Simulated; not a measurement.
**SnHBr3: a few dozen steps of dynamics**

What does SnHBr3 do in its first 10 fs at constant energy, with the temperature set to 500 K?

Computed with an electronic-structure code, Gaussian basis. Level: revPBE/def2-SVP with D4 dispersion.

## 1. The geometry

An earlier PBE0-D4 in a triple-zeta def2 set relaxation fixed the geometry. Sn takes the def2 core potential; no spin-orbit term is included.

SMILES `[Br][SnH]([Br])[Br]`, 5 atoms, charge 0, spin multiplicity 1.

Atoms are counted from 1 here; the program's logs count them from 0.

Bond lengths: Br1–Sn2 2.454 Å, Sn2–Br3 2.454 Å, Sn2–Br4 2.454 Å, Sn2–H5 1.696 Å. Angles: Br1–Sn2–Br3 108.1°, Br1–Sn2–Br4 108.1°, Br1–Sn2–H5 110.8°, Br3–Sn2–Br4 108.1°, Br3–Sn2–H5 110.8°, Br4–Sn2–H5 110.8°.

As a file:

```xyz
5
charge 0, multiplicity 1
Br   -1.5018    0.5192    1.7707
Sn    0.1361    0.1189   -0.0123
Br    1.1890   -2.0601    0.3943
Br   -1.0725   -0.0038   -2.1447
H     1.2992    1.3522   -0.0494
```

## 2. Dynamics

Input file in.yaml:

```yaml
crystal:
  periodic: [false, false, false]
  atoms:
    - {symbol: Br, position_ang: [-1.501817, 0.519248, 1.770709]}
    - {symbol: Sn, position_ang: [0.136059, 0.118925, -0.012346]}
    - {symbol: Br, position_ang: [1.188982, -2.060141, 0.394299]}
    - {symbol: Br, position_ang: [-1.072494, -0.003785, -2.144656]}
    - {symbol: H, position_ang: [1.299170, 1.352153, -0.049406]}
basis:
  gaussian: {orbitals: def2-SVP}
hamiltonian: {xc: {name: revPBE}, dispersion: d4}
md: {timestep: 0.5 fs, n_steps: 20, ensemble: nve, temperature: 500, initial_velocities: maxwell_boltzmann, seed: 996}
```

On the command line:

```sh
> dft run in.yaml --threads 4 --pin off --events-out ev --progress --plain --max-ram 10444MiB
```

The program printed (excerpt; [...] marks lines left out):

```text
Functional definition: revPBE
  name "revPBE"
  cite "Zhang & Yang, Phys. Rev. Lett. 80, 890 (1998) doi:10.1103/PhysRevLett.80.890"
  cite "Perdew, Burke & Ernzerhof, Phys. Rev. Lett. 77, 3865 (1996) doi:10.1103/PhysRevLett.77.3865"
[...]
1384 factors; their error is unknown
[...]
mean field -215947.86578316 eV, -7935.9376928103 hartree, gradient 6.8e-6 eV, S^2 0.000000; 0 other end points of the search recorded, 0 dependent functions left out
[...]
reference -215947.86582863 eV, -7935.9376944815 hartree; 64, 64 occupied and 63, 63 virtual orbitals, 1384 factors
md step     0: t =     0.00 fs  T =   500.0 K  F+E_penalty+E_count = -215948.28244481 eV  E_kin = 0.193890 eV  conserved = -215948.08855481 eV  (24 SCF iters)
[...]
md step     5: t =     2.50 fs  T =   454.0 K  F+E_penalty+E_count = -215948.26449796 eV  E_kin = 0.176063 eV  conserved = -215948.08843525 eV  (25 SCF iters, 3 dispersion substeps)
[...]
md step    10: t =     5.00 fs  T =   464.4 K  F+E_penalty+E_count = -215948.26861215 eV  E_kin = 0.180083 eV  conserved = -215948.08852936 eV  (25 SCF iters, 3 dispersion substeps)
[...]
md step    15: t =     7.50 fs  T =   463.9 K  F+E_penalty+E_count = -215948.26844797 eV  E_kin = 0.179875 eV  conserved = -215948.08857268 eV  (25 SCF iters, 3 dispersion substeps)
[...]
md step    19: t =     9.50 fs  T =   423.4 K  F+E_penalty+E_count = -215948.25268519 eV  E_kin = 0.164193 eV  conserved = -215948.08849221 eV  (24 SCF iters, 3 dispersion substeps)
[...]
md step    20: t =    10.00 fs  T =   412.7 K  F+E_penalty+E_count = -215948.24850148 eV  E_kin = 0.160029 eV  conserved = -215948.08847251 eV  (24 SCF iters, 3 dispersion substeps)
Total energy: -215948.24854692 eV, -7935.9517591190 hartree
Atom 0 at    -1.514580     0.547113     1.793558 Å, force    -0.253855     0.035786     0.231692 eV/Å
Atom 1 at     0.118801     0.093427    -0.020897 Å, force     0.898149     1.100323     0.639541 eV/Å
Atom 2 at     1.209818    -2.056732     0.382524 Å, force     0.317746    -0.810712     0.140525 eV/Å
Atom 3 at    -1.056178     0.003244    -2.144178 Å, force    -0.500375    -0.016477    -0.904748 eV/Å
Atom 4 at     1.398407     1.318648     0.041940 Å, force    -0.461664    -0.308920    -0.107010 eV/Å
Dipole moment:     0.177102     0.194873    -0.073255 e Å
```

Wall time 61 s (4 threads of Intel Xeon at 2.50GHz, shared host).

## 3. Frames and traces

Step by step, with energies from the first frame:

| time (fs) | T (K) | potential (meV) | conserved (meV) | Sn2–H5 (Å) |
| --- | --- | --- | --- | --- |
| 0.0 | 500 | 0.0 | 0.00 | 1.696 |
| 0.5 | 490 | 4.0 | 0.03 | 1.688 |
| 1.0 | 479 | 8.3 | 0.06 | 1.682 |
| 1.5 | 468 | 12.3 | 0.09 | 1.677 |
| 2.0 | 460 | 15.7 | 0.11 | 1.673 |
| 2.5 | 454 | 17.9 | 0.12 | 1.672 |
| 3.0 | 451 | 19.0 | 0.12 | 1.672 |
| 3.5 | 452 | 18.8 | 0.11 | 1.674 |
| 4.0 | 455 | 17.7 | 0.08 | 1.678 |
| 4.5 | 459 | 15.9 | 0.05 | 1.683 |
| 5.0 | 464 | 13.8 | 0.03 | 1.690 |
| 5.5 | 469 | 12.1 | 0.00 | 1.697 |
| 6.0 | 472 | 11.0 | -0.02 | 1.706 |
| 6.5 | 472 | 10.9 | -0.03 | 1.715 |
| 7.0 | 469 | 11.9 | -0.03 | 1.725 |
| 7.5 | 464 | 14.0 | -0.02 | 1.735 |
| 8.0 | 456 | 17.1 | 0.00 | 1.744 |
| 8.5 | 446 | 21.0 | 0.02 | 1.752 |
| 9.0 | 435 | 25.3 | 0.04 | 1.760 |
| 9.5 | 423 | 29.8 | 0.06 | 1.767 |
| 10.0 | 413 | 33.9 | 0.08 | 1.773 |

Positions (Å) and forces (eV/Å) at 10.0 fs:

```xyz
5

Br   -1.515    0.547    1.794   -0.254    0.036    0.232
Sn    0.119    0.093   -0.021    0.898    1.100    0.640
Br    1.210   -2.057    0.383    0.318   -0.811    0.141
Br   -1.056    0.003   -2.144   -0.500   -0.016   -0.905
H     1.398    1.319    0.042   -0.462   -0.309   -0.107
```

## 4. Outcome

| quantity | value |
| --- | --- |
| length | 20 steps of 0.5 fs |
| temperature, first and last frame | 500, 413 K |
| temperature, second half | mean 453 K, from 413 to 472 K |
| swing of the potential | 34 meV |
| largest change of the conserved energy | 0.12 meV |
| range of Sn2–H5 | 1.672 to 1.773 Å |

The temperature starts at 500 K and ranges from 413 to 500 K; in so small a system it swings widely. The conserved energy moves by 0.12 meV, 0.4 % of the potential's swing, so the step is short enough for this stretch. Sn2–H5 swings most, by 0.10 Å; no bond breaks. A run of 10 fs gives no averages.
